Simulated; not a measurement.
# ZrHg: response to strain, displacements and fields, part 4 of 4

Aim: for ZrHg, find the equilibrium cell, relax to small forces and stress, compute the phonons at Γ and, if it has a gap, its response to an electric field and compute the elastic constants.

DFT LDA, scalar-relativistic, plane waves, PAW. The steps go on from the part before.

### 6 Strained cells: the elastic tensor

Contents of input.yaml:

```yaml
crystal:
  lattice:
    - [3.0847427183, 0.0, 0.0]
    - [0.0, 3.0847427183, 0.0]
    - [0.0, 0.0, 4.1967567015]
  atoms:
    - { symbol: Zr, position: [0.5, 0.5, 0.5] }
    - { symbol: Hg, position: [0.0, 0.0, 0.0] }
basis:
  ecutwfc: 420
kpoints:
  mp_grid: { grid: [14, 14, 10] }
hamiltonian:
  xc: lda
scf:
  occupations: { method: fermi_dirac, width: 0.15 }
output:
  forces: true
  stress: true
  eigenvalues: true
elastic:
  mode: relaxed_ion
  amplitude: 0.005
```

Command:

```
$ dft run input.yaml --threads 1 --pin off --max-ram 2560MiB --backend cpu --events-out ev --progress --plain --runs-dir out
```

The log of the run:

```text
Warning: RAYON_NUM_THREADS=1 ignored (pool sized by the plan → 1); use --threads N
band count auto-derived: 21 (N_el = 32.0; filled up to band 16; 20 by the electrons, moments and atoms)
Engine: dft, aarch64-unknown-linux-gnu
Pseudopotentials: kind: paw
Pseudopotential: Zr, paw, valence charge 12, recommended cutoff 420 eV (normal), Zr.paw
Pseudopotential: Hg, paw, valence charge 20, recommended cutoff 420 eV (normal), Hg.paw
Functional definition: SPW92
  exchange = slater_x
  correlation = pw_c
Crystal: 2 atoms, lattice volume = 39.935 Å³
Basis set: ecut = 420 eV, 791 PW (Γ)
Bands: 21, of which v1, the nominal top of the filled ones, is band 16 counted from 1 (15 counted from 0)
Symmetry: 16 space group operations
Space group: P4/mmm (ITA 123), of the structure as read, at distance tolerance 3.4e-5 Å
k-points: 216 of 1960
Non-local potential: Zr, projectors of the file, l = 0: 3, l = 1: 2, l = 2: 2, l = 3: 2
Non-local potential: Hg, projectors of the file, l = 0: 3, l = 1: 2, l = 2: 2, l = 3: 1
PAW form: soft (Blöchl's): semilocal exchange-correlation on the pseudo side does not see the compensation charge
PAW frozen core: Zr, regenerated for the run's functional, and the local potential with it (the file was generated under x = pbe(κ = 0.804, μ = 0.2195149727645171), c = pbe(β = 0.06672455060314922))
PAW frozen core: Hg, regenerated for the run's functional, and the local potential with it (the file was generated under x = pbe(κ = 0.804, μ = 0.2195149727645171), c = pbe(β = 0.06672455060314922))
PAW one-centre angular grid: Zr, 590 points (default); XC on 64 Gauss nodes
PAW one-centre angular grid: Hg, 590 points (default); XC on 64 Gauss nodes
Initial density: superposition of atomic densities (neutral atoms: chi_scale 0, normalization atom), corrected by the library's trained network
Initial wavefunctions: pseudopotential atomic-orbital guess
Functional: x = slater, c = lda
SCF iter   1: F=—  HF=-17600.679249 eV  |F-HF|=—  |Δ(HF+E_count)|=         —  Δρ=6.69e-3  dr2=7.96e-3  ethr=1.77e-3  ⟨swp⟩=4.1  Hψ=17189  notcnv=0
preconditioner: auto → Kerker (q_TF=auto, 2.629 Å⁻¹)  [metal: Δε(μ)=0.007 eV  Ē_g=14.862 eV  σ=0.150 eV  W_gap=0.01  n_scr=14 (ndim 8)  ℏωp=27.6 eV  f_vac=0.000  D(μ)=1.84/eV (n_scr^D=18)]
SCF iter   2: F=—  HF=-17600.678368 eV  |F-HF|=—  |Δ(HF+E_count)|=   8.81e-4  Δρ=3.59e-3  dr2=2.38e-3  ethr=2.49e-5  ⟨swp⟩=2.3  Hψ=7320  notcnv=0
SCF iter   3: F=—  HF=-17600.677805 eV  |F-HF|=—  |Δ(HF+E_count)|=   5.63e-4  Δρ=4.47e-4  dr2=5.96e-5  ethr=7.43e-6  ⟨swp⟩=2.1  Hψ=5378  notcnv=0
SCF iter   4: F=—  HF=-17600.677797 eV  |F-HF|=—  |Δ(HF+E_count)|=   8.20e-6  Δρ=1.36e-4  dr2=5.38e-6  ethr=1.86e-7  ⟨swp⟩=1.9  Hψ=6312  notcnv=0
SCF iter   5: F=—  HF=-17600.677805 eV  |F-HF|=—  |Δ(HF+E_count)|=   8.24e-6  Δρ=1.75e-5  dr2=1.13e-7  ethr=1.68e-8  ⟨swp⟩=2.0  Hψ=6431  notcnv=0
SCF iter   6: F=—  HF=-17600.677803 eV  |F-HF|=—  |Δ(HF+E_count)|=   1.99e-6  Δρ=4.59e-6  dr2=1.01e-8  ethr=3.54e-10  ⟨swp⟩=2.1  Hψ=5834  notcnv=0
SCF iter   7: F=—  HF=-17600.677803 eV  |F-HF|=—  |Δ(HF+E_count)|=   2.24e-9  Δρ=1.01e-6  dr2=4.60e-10  ethr=3.17e-11  ⟨swp⟩=2.0  Hψ=6118  notcnv=0
SCF iter   8: F=—  HF=-17600.677803 eV  |F-HF|=—  |Δ(HF+E_count)|=  1.13e-10  Δρ=2.41e-7  dr2=3.39e-11  ethr=1.44e-12  ⟨swp⟩=2.4  Hψ=7104  notcnv=0
SCF iter   9: F=—  HF=-17600.677803 eV  |F-HF|=—  |Δ(HF+E_count)|=  7.28e-12  Δρ=4.47e-8  dr2=1.09e-12  ethr=1.06e-13 (applied; sched 1.00e-12)  ⟨swp⟩=2.0  Hψ=6125  notcnv=0
SCF iter  10: F=-17600.677803 eV  HF=-17600.677803 eV  |F-HF|=3.64e-12  |Δ(HF+E_count)|=  3.64e-12  Δρ=1.21e-8  dr2=6.51e-14  ethr=1.00e-12  ⟨swp⟩=4.0  Hψ=15124  notcnv=0
SCF 1 converged in 10 iterations: F = -17600.677803 eV  dr2 = 6.51e-14
Crystal: 2 atoms, lattice volume = 39.535 Å³
Basis set: ecut = 420 eV, 767 PW (Γ)
Symmetry: 8 space group operations
k-points: 384 of 1960
Initial density: handed on by an earlier stage of this run
Initial wavefunctions: those handed on with the density
[... 2 lines left out ...]
preconditioner: auto → Kerker (q_TF=auto, 2.634 Å⁻¹)  [metal: Δε(μ)=0.008 eV  Ē_g=14.897 eV  σ=0.150 eV  W_gap=0.01  n_scr=14 (ndim 8)  ℏωp=27.7 eV  f_vac=0.000  D(μ)=1.80/eV (n_scr^D=14)]
[... 9 lines left out ...]
SCF 2 converged in 10 iterations: F = -17600.675970 eV  dr2 = 2.59e-14
Crystal: 2 atoms, lattice volume = 40.334 Å³
Basis set: ecut = 420 eV, 799 PW (Γ)
[... 2 lines left out ...]
preconditioner: auto → Kerker (q_TF=auto, 2.625 Å⁻¹)  [metal: Δε(μ)=0.007 eV  Ē_g=14.800 eV  σ=0.150 eV  W_gap=0.01  n_scr=14 (ndim 8)  ℏωp=27.4 eV  f_vac=0.000  D(μ)=1.87/eV (n_scr^D=18)]
[... 7 lines left out ...]
SCF 3 converged in 8 iterations: F = -17600.676092 eV  dr2 = 1.10e-14
Crystal: 2 atoms, lattice volume = 40.134 Å³
[... 1 line left out ...]
preconditioner: auto → Kerker (q_TF=auto, 2.627 Å⁻¹)  [metal: Δε(μ)=0.002 eV  Ē_g=14.831 eV  σ=0.150 eV  W_gap=0.00  n_scr=14 (ndim 8)  ℏωp=27.5 eV  f_vac=0.000  D(μ)=1.86/eV (n_scr^D=18)]
[... 4 lines left out ...]
SCF 4 converged in 5 iterations: F = -17600.677372 eV  dr2 = 2.07e-14
Crystal: 2 atoms, lattice volume = 39.735 Å³
Basis set: ecut = 420 eV, 775 PW (Γ)
[... 1 line left out ...]
preconditioner: auto → Kerker (q_TF=auto, 2.632 Å⁻¹)  [metal: Δε(μ)=0.005 eV  Ē_g=14.889 eV  σ=0.150 eV  W_gap=0.01  n_scr=14 (ndim 8)  ℏωp=27.6 eV  f_vac=0.000  D(μ)=1.83/eV (n_scr^D=14)]
[... 4 lines left out ...]
SCF 5 converged in 5 iterations: F = -17600.677347 eV  dr2 = 4.99e-15
Basis set: ecut = 420 eV, 773 PW (Γ)
[... 2 lines left out ...]
preconditioner: auto → Kerker (q_TF=auto, 2.634 Å⁻¹)  [metal: Δε(μ)=0.010 eV  Ē_g=14.890 eV  σ=0.150 eV  W_gap=0.02  n_scr=14 (ndim 8)  ℏωp=27.7 eV  f_vac=0.000  D(μ)=1.85/eV (n_scr^D=18)]
[... 8 lines left out ...]
SCF 6 converged in 9 iterations: F = -17600.675457 eV  dr2 = 2.63e-14
[... 2 lines left out ...]
preconditioner: auto → Kerker (q_TF=auto, 2.625 Å⁻¹)  [metal: Δε(μ)=0.010 eV  Ē_g=14.804 eV  σ=0.150 eV  W_gap=0.02  n_scr=14 (ndim 8)  ℏωp=27.4 eV  f_vac=0.000  D(μ)=1.84/eV (n_scr^D=14)]
[... 7 lines left out ...]
SCF 7 converged in 8 iterations: F = -17600.675519 eV  dr2 = 8.51e-15
[... 1 line left out ...]
preconditioner: auto → Kerker (q_TF=auto, 2.627 Å⁻¹)  [metal: Δε(μ)=0.003 eV  Ē_g=14.829 eV  σ=0.150 eV  W_gap=0.00  n_scr=14 (ndim 8)  ℏωp=27.5 eV  f_vac=0.000  D(μ)=1.84/eV (n_scr^D=18)]
[... 4 lines left out ...]
SCF 8 converged in 5 iterations: F = -17600.677224 eV  dr2 = 2.49e-14
[... 1 line left out ...]
preconditioner: auto → Kerker (q_TF=auto, 2.632 Å⁻¹)  [metal: Δε(μ)=0.002 eV  Ē_g=14.884 eV  σ=0.150 eV  W_gap=0.00  n_scr=14 (ndim 8)  ℏωp=27.6 eV  f_vac=0.000  D(μ)=1.85/eV (n_scr^D=18)]
[... 4 lines left out ...]
SCF 9 converged in 5 iterations: F = -17600.677225 eV  dr2 = 1.31e-14
Crystal: 2 atoms, lattice volume = 39.934 Å³
Basis set: ecut = 420 eV, 783 PW (Γ)
Symmetry: 4 space group operations
k-points: 576 of 1960
[... 2 lines left out ...]
preconditioner: auto → Kerker (q_TF=auto, 2.629 Å⁻¹)  [metal: Δε(μ)=0.003 eV  Ē_g=14.858 eV  σ=0.150 eV  W_gap=0.00  n_scr=14 (ndim 8)  ℏωp=27.6 eV  f_vac=0.000  D(μ)=1.84/eV (n_scr^D=18)]
[... 7 lines left out ...]
SCF 10 converged in 8 iterations: F = -17600.676751 eV  dr2 = 9.85e-15
[... 2 lines left out ...]
preconditioner: auto → Kerker (q_TF=auto, 2.629 Å⁻¹)  [metal: Δε(μ)=0.002 eV  Ē_g=14.858 eV  σ=0.150 eV  W_gap=0.00  n_scr=14 (ndim 8)  ℏωp=27.6 eV  f_vac=0.000  D(μ)=1.84/eV (n_scr^D=18)]
[... 6 lines left out ...]
SCF 11 converged in 7 iterations: F = -17600.676751 eV  dr2 = 1.95e-14
[... 1 line left out ...]
preconditioner: auto → Kerker (q_TF=auto, 2.629 Å⁻¹)  [metal: Δε(μ)=0.005 eV  Ē_g=14.858 eV  σ=0.150 eV  W_gap=0.01  n_scr=14 (ndim 8)  ℏωp=27.6 eV  f_vac=0.000  D(μ)=1.84/eV (n_scr^D=18)]
[... 2 lines left out ...]
SCF 12 converged in 3 iterations: F = -17600.677540 eV  dr2 = 1.04e-14
[... 3 lines left out ...]
SCF 13 converged in 3 iterations: F = -17600.677540 eV  dr2 = 1.01e-14
Basis set: ecut = 420 eV, 779 PW (Γ)
k-points: 342 of 1960
[... 2 lines left out ...]
preconditioner: auto → Kerker (q_TF=auto, 2.629 Å⁻¹)  [metal: Δε(μ)=0.005 eV  Ē_g=14.857 eV  σ=0.150 eV  W_gap=0.01  n_scr=14 (ndim 8)  ℏωp=27.6 eV  f_vac=0.000  D(μ)=1.84/eV (n_scr^D=16)]
[... 7 lines left out ...]
SCF 14 converged in 8 iterations: F = -17600.677382 eV  dr2 = 3.59e-14
[... 4 lines left out ...]
SCF iter   4: F=—  HF=-17600.677382 eV  |F-HF|=—  |Δ(HF+E_count)|=   2.01e-9  Δρ=1.92e-6  dr2=9.97e-10  ethr=1.90e-11  ⟨swp⟩=1.8  Hψ=8426  notcnv=0
SCF iter   5: F=—  HF=-17600.677382 eV  |F-HF|=—  |Δ(HF+E_count)|=  1.82e-10  Δρ=2.53e-7  dr2=2.01e-11  ethr=3.12e-12  ⟨swp⟩=2.0  Hψ=9907  notcnv=0
SCF iter   6: F=—  HF=-17600.677382 eV  |F-HF|=—  |Δ(HF+E_count)|=    0.00e0  Δρ=6.46e-8  dr2=1.38e-12  ethr=6.29e-14 (applied; sched 1.00e-12)  ⟨swp⟩=2.2  Hψ=12411  notcnv=0
SCF iter   7: F=-17600.677382 eV  HF=-17600.677382 eV  |F-HF|=3.64e-12  |Δ(HF+E_count)|=  3.64e-12  Δρ=1.07e-8  dr2=5.05e-14  ethr=1.00e-12  ⟨swp⟩=3.0  Hψ=24614  notcnv=0
SCF 15 converged in 7 iterations: F = -17600.677382 eV  dr2 = 5.05e-14
Basis set: ecut = 420 eV, 787 PW (Γ)
SCF iter   1: F=—  HF=-17600.677696 eV  |F-HF|=—  |Δ(HF+E_count)|=         —  Δρ=9.43e-5  dr2=7.30e-8  ethr=1.00e-12  ⟨swp⟩=8.7  Hψ=48123  notcnv=0
preconditioner: auto → Kerker (q_TF=auto, 2.629 Å⁻¹)  [metal: Δε(μ)=0.004 eV  Ē_g=14.857 eV  σ=0.150 eV  W_gap=0.01  n_scr=14 (ndim 8)  ℏωp=27.6 eV  f_vac=0.000  D(μ)=1.84/eV (n_scr^D=18)]
SCF iter   2: F=—  HF=-17600.677697 eV  |F-HF|=—  |Δ(HF+E_count)|=   1.48e-6  Δρ=4.79e-5  dr2=1.88e-8  ethr=1.00e-12  ⟨swp⟩=1.0  Hψ=9918  notcnv=0
SCF iter   3: F=-17600.677698 eV  HF=-17600.677698 eV  |F-HF|=3.64e-12  |Δ(HF+E_count)|=   5.13e-7  Δρ=1.04e-8  dr2=3.28e-14  ethr=1.00e-12  ⟨swp⟩=3.1  Hψ=26098  notcnv=0
SCF 16 converged in 3 iterations: F = -17600.677698 eV  dr2 = 3.28e-14
SCF iter   1: F=—  HF=-17600.677696 eV  |F-HF|=—  |Δ(HF+E_count)|=         —  Δρ=9.43e-5  dr2=7.30e-8  ethr=1.00e-12  ⟨swp⟩=8.8  Hψ=48858  notcnv=0
SCF iter   2: F=—  HF=-17600.677697 eV  |F-HF|=—  |Δ(HF+E_count)|=   1.48e-6  Δρ=4.79e-5  dr2=1.88e-8  ethr=1.00e-12  ⟨swp⟩=1.0  Hψ=9918  notcnv=0
SCF iter   3: F=-17600.677698 eV  HF=-17600.677698 eV  |F-HF|=0.00e0  |Δ(HF+E_count)|=   5.13e-7  Δρ=1.06e-8  dr2=3.40e-14  ethr=1.00e-12  ⟨swp⟩=3.1  Hψ=25621  notcnv=0
SCF 17 converged in 3 iterations: F = -17600.677698 eV  dr2 = 3.40e-14
SCF converged after 10 iterations
Free energy (F): -17600.677803 eV
Harris-Foulkes:  -17600.677803 eV  (|F-HF|=3.64e-12)
Internal energy: -17600.543945 eV  (E = F + TS)
E sigma→0 (E₀):  -17600.610874 eV
Entropy (-TS):   -0.133858 eV (-66.929 meV/atom)
Fermi energy:    17.336924 eV
--- Per-component energies (eV) ---
  E_band       = -409.400807
  E_kinetic    = 940.508568
  E_local      = -3013.125170  (includes V_loc(G=0)·N_el)
  E_nonlocal   = 161.444119
  E_hartree    = 1242.983648
  E_xc         = -382.260090
  E_vxc        = -456.320703  (∫ρ·V_xc dr)
  E_paw        = -12502.279610  (= ΣΔE_a)
  E_vpaw       = -527.875775  (= ΣTr[D̂ρ^β])
  E_aug_tail   = 0.000864  (compensation charges beyond the density's cutoff)
  E_ewald      = -4048.762768
  E_core_change = 0.946494  (= ΣΔE_core)
  E_smearing   = -0.133858  (= −TS)
  E_closure    = 0.000000  (closes the sum)
  Σ components = -17600.677803   (vs F -17600.677803, Δ=0.00e0)
--- Forces (eV/Å), atoms counted from 1 ---
  atom   1  Zr     0.00000000     0.00000000     0.00000000
  atom   2  Hg    -0.00000000     0.00000000     0.00000000
  max |Σ_I F_I| component: 2.07e-29 eV/Å
--- Stress (GPa, compression-positive) ---
        0.005986       0.000000       0.000000
        0.000000       0.005986       0.000000
        0.000000       0.000000      -0.003536
  P = ⅓ Tr σ = 0.0028 GPa (0.028 kbar)
--- Band table (eV; the first three rows and the last of 216) ---
  k-point 0: bands = ["-98.3349", "-46.6074", "-46.5811", "-46.5811", "-31.3858", "-9.5932", "-9.0628", "-9.0628", "8.1417", "8.8427", "9.2523", "10.1460", "10.1460", "10.6402", "16.4212", "16.7099", "18.7811", "20.8307", "20.8307", "21.9052", "25.4196"]
  k-point 1: bands = ["-98.3349", "-46.6075", "-46.5811", "-46.5811", "-31.3855", "-9.5995", "-9.0630", "-9.0630", "8.2241", "8.8508", "9.3171", "10.1561", "10.1561", "10.6418", "16.3722", "16.3852", "18.7108", "20.6309", "20.6309", "21.8931", "25.7869"]
  k-point 2: bands = ["-98.3349", "-46.6076", "-46.5811", "-46.5811", "-31.3848", "-9.6160", "-9.0634", "-9.0634", "8.4349", "8.8722", "9.5302", "10.1830", "10.1830", "10.6459", "15.4940", "16.2921", "18.5966", "20.1936", "20.1936", "21.8617", "26.7225"]
  k-point 215: bands = ["-98.3333", "-46.6118", "-46.6118", "-46.6024", "-31.2363", "-9.7034", "-9.7034", "-9.4622", "9.1278", "9.5706", "9.5706", "10.4264", "11.2995", "14.4099", "15.1002", "15.1002", "17.4517", "20.1293", "23.5430", "24.5342", "24.5342"]
--- Elastic constants: 4 strain directions × 4 members + reference (group order 16) ---
  dense FFT box of the reference and of every strained cell: 24×24×30
  strains applied: 11, 33, 23, 12; error gains: componentwise 1.00 (the most a stress slope's error grows in a printed constant), spectral 1.41 (1 for all six strains in a standard setting)
  C = ∂σ_k/∂η_j (tension-positive GPa; Voigt order 11 22 33 23 13 12):
       142.006    110.675    111.049      0.000      0.000     -0.000
       110.675    142.006    111.049      0.000      0.000     -0.000
       111.038    111.038    185.679      0.000      0.000     -0.000
         0.000      0.000      0.000     84.365      0.000      0.000
         0.000      0.000      0.000      0.000     84.365      0.000
        -0.000     -0.000      0.000      0.000      0.000     33.918
  reference stress σ⁰ (GPa):     -0.006     -0.006      0.004     -0.000     -0.000     -0.000
  C* (energy form; C + prestress term) asymmetry max|C*_kj − C*_jk| = 1.287e-3 GPa — a small one proves nothing (zero by symmetry where the batch's group is 432, −43m or m−3m); a large one is finite-difference/SCF noise where every solve meets its electron count
  moduli (Voigt/Reuss/Hill, GPa): K = 126.14/123.74/124.94   G = 49.66/33.11/41.38   E = 111.80   ν = 0.351
  mechanically stable: yes (min eigenvalue of sym C = 31.33 GPa)
  strain η (Voigt 11):  stress-route row diagonal C_11 = 142.01 GPa, energy-path curvature d²(F+E_count+ΔE)/dδ²/Ω₀ = 142.02 GPa
    cells at ±δ against ±2δ: C11 142.11 and 142.43 GPa, apart by 0.22 % of the column's largest entry
         δ    σ_11 (GPa)             F (eV)   n_scf  n_hpsi   n_pw
    -1.000e-2      -1.4876      -17600.6759697      10  152953    792   relax 0 steps, max|allowed force component| 6.71e-30 eV/Å
    -5.000e-3      -0.7308      -17600.6773472       5  131693    796   relax 0 steps, max|allowed force component| 3.55e-30 eV/Å
     5.000e-3       0.6903      -17600.6773725       5  132845    800   relax 0 steps, max|allowed force component| 2.37e-30 eV/Å
     1.000e-2       1.3610      -17600.6760922       8  128691    802   relax 0 steps, max|allowed force component| 2.96e-30 eV/Å
  strain η (Voigt 33):  stress-route row diagonal C_33 = 185.68 GPa, energy-path curvature d²(F+E_count+ΔE)/dδ²/Ω₀ = 185.74 GPa
    cells at ±δ against ±2δ: C23 111.08 and 111.18 GPa, apart by 0.05 % of the column's largest entry
         δ    σ_33 (GPa)             F (eV)   n_scf  n_hpsi   n_pw
    -1.000e-2      -1.9012      -17600.6754570       9   86435    790   relax 0 steps, max|allowed force component| 8.78e-30 eV/Å
    -5.000e-3      -0.9368      -17600.6772250       5   75138    796   relax 0 steps, max|allowed force component| 1.25e-28 eV/Å
     5.000e-3       0.9200      -17600.6772236       5   75293    804   relax 0 steps, max|allowed force component| 1.14e-29 eV/Å
     1.000e-2       1.8126      -17600.6755191       8   71955    806   relax 0 steps, max|allowed force component| 1.29e-29 eV/Å
  strain η (Voigt 23):  stress-route row diagonal C_44 = 84.37 GPa, energy-path curvature d²(F+E_count+ΔE)/dδ²/Ω₀ = 84.39 GPa
    cells at ±δ against ±2δ: C44 84.37 and 84.37 GPa, apart by 0.00 % of the column's largest entry
         δ    σ_23 (GPa)             F (eV)   n_scf  n_hpsi   n_pw
    -1.000e-2      -0.8437      -17600.6767513       8  215862    795   relax 0 steps, max|allowed force component| 8.22e-29 eV/Å
    -5.000e-3      -0.4218      -17600.6775398       3  151672    796   relax 0 steps, max|allowed force component| 0.00e0 eV/Å
     5.000e-3       0.4218      -17600.6775398       3  151946    796   relax 0 steps, max|allowed force component| 0.00e0 eV/Å
     1.000e-2       0.8437      -17600.6767513       7  183175    795   relax 0 steps, max|allowed force component| 5.23e-29 eV/Å
  strain η (Voigt 12):  stress-route row diagonal C_66 = 33.92 GPa, energy-path curvature d²(F+E_count+ΔE)/dδ²/Ω₀ = 33.97 GPa
    cells at ±δ against ±2δ: C66 33.93 and 33.95 GPa, apart by 0.07 % of the column's largest entry
         δ    σ_12 (GPa)             F (eV)   n_scf  n_hpsi   n_pw
    -1.000e-2      -0.3395      -17600.6773818       8  128083    794   relax 0 steps, max|allowed force component| 1.85e-28 eV/Å
    -5.000e-3      -0.1696      -17600.6776979       3   89163    794   relax 0 steps, max|allowed force component| 9.47e-30 eV/Å
     5.000e-3       0.1696      -17600.6776979       3   88911    794   relax 0 steps, max|allowed force component| 1.58e-29 eV/Å
     1.000e-2       0.3395      -17600.6773818       7  108588    794   relax 0 steps, max|allowed force component| 1.59e-28 eV/Å
```

Run time: 4.5 min. Hardware: 1 thread of an Arm CPU, shared host; peak memory 0.68 GiB.

Derived from the tensor and the density, 12.134 g/cm³, with v_l = √((B+4G/3)/ρ), v_t = √(G/ρ), v_m = [(2/v_t³+1/v_l³)/3]^(−1/3) and Θ = (ħ/k_B)·v_m·(6π²n/V)^(1/3):

| quantity | value |
| --- | --- |
| bulk modulus B | 124.9 GPa |
| shear modulus G | 41.4 GPa |
| B/G | 3.02 |
| universal anisotropy index | 2.52 |
| sound speeds v_l, v_t | 3853, 1847 m/s |
| Debye temperature Θ | 228 K |

Young's modulus by Cartesian direction:

| direction | E (GPa) |
| --- | --- |
| (1, 0, 0) | 50 |
| (0, 1, 0) | 50 |
| (0, 0, 1) | 88 |
| (1, 1, 0) | 87 |
| (1, 0, 1) | 120 |
| (0, 1, 1) | 120 |
| (1, 1, 1) | 147 |

### 7 Summary of results

This closing draws on all 4 parts. Changes of volume or cell count from the first structure of part 1.

| quantity | value |
| --- | --- |
| relaxed cell | a = 3.085 Å, b = 3.085 Å, c = 4.197 Å, α = 90.00°, β = 90.00°, γ = 90.00° |
| space group (0.01 Å) | P4/mmm (No. 123) |
| volume | 19.97 Å³/atom |
| formation energy (elements from runs with the same settings, not shown) | -0.36 eV/atom |
| optical modes at Γ | 117 to 160 cm⁻¹ |
| C11, C12, C44 (relaxed-ion) | 142, 111, 84 GPa |
| C33, C13, C66 (relaxed-ion) | 186, 111, 34 GPa |
| B, G, E (Hill) (relaxed-ion) | 125, 41, 112 GPa |
| Poisson ratio (relaxed-ion) | 0.35 |
| Debye temperature | 228 K |

**Reading.** The cell shrank by 3.3 % in volume on relaxing. The shape changed too: the edges of the input's cell moved by -2.0, -2.0, +0.6 %. No zone-centre mode is imaginary. That tests stability at Γ alone. The tensor is positive definite (least eigenvalue 31 GPa), so the crystal resists every homogeneous strain. By Pugh's rule of thumb B/G = 3.02 (over 1.75) points to a ductile solid; Young's modulus ranges from about 50 to 161 GPa with direction. Spin-orbit coupling is left out for Hg. For a metal these values are sensitive to the k mesh.
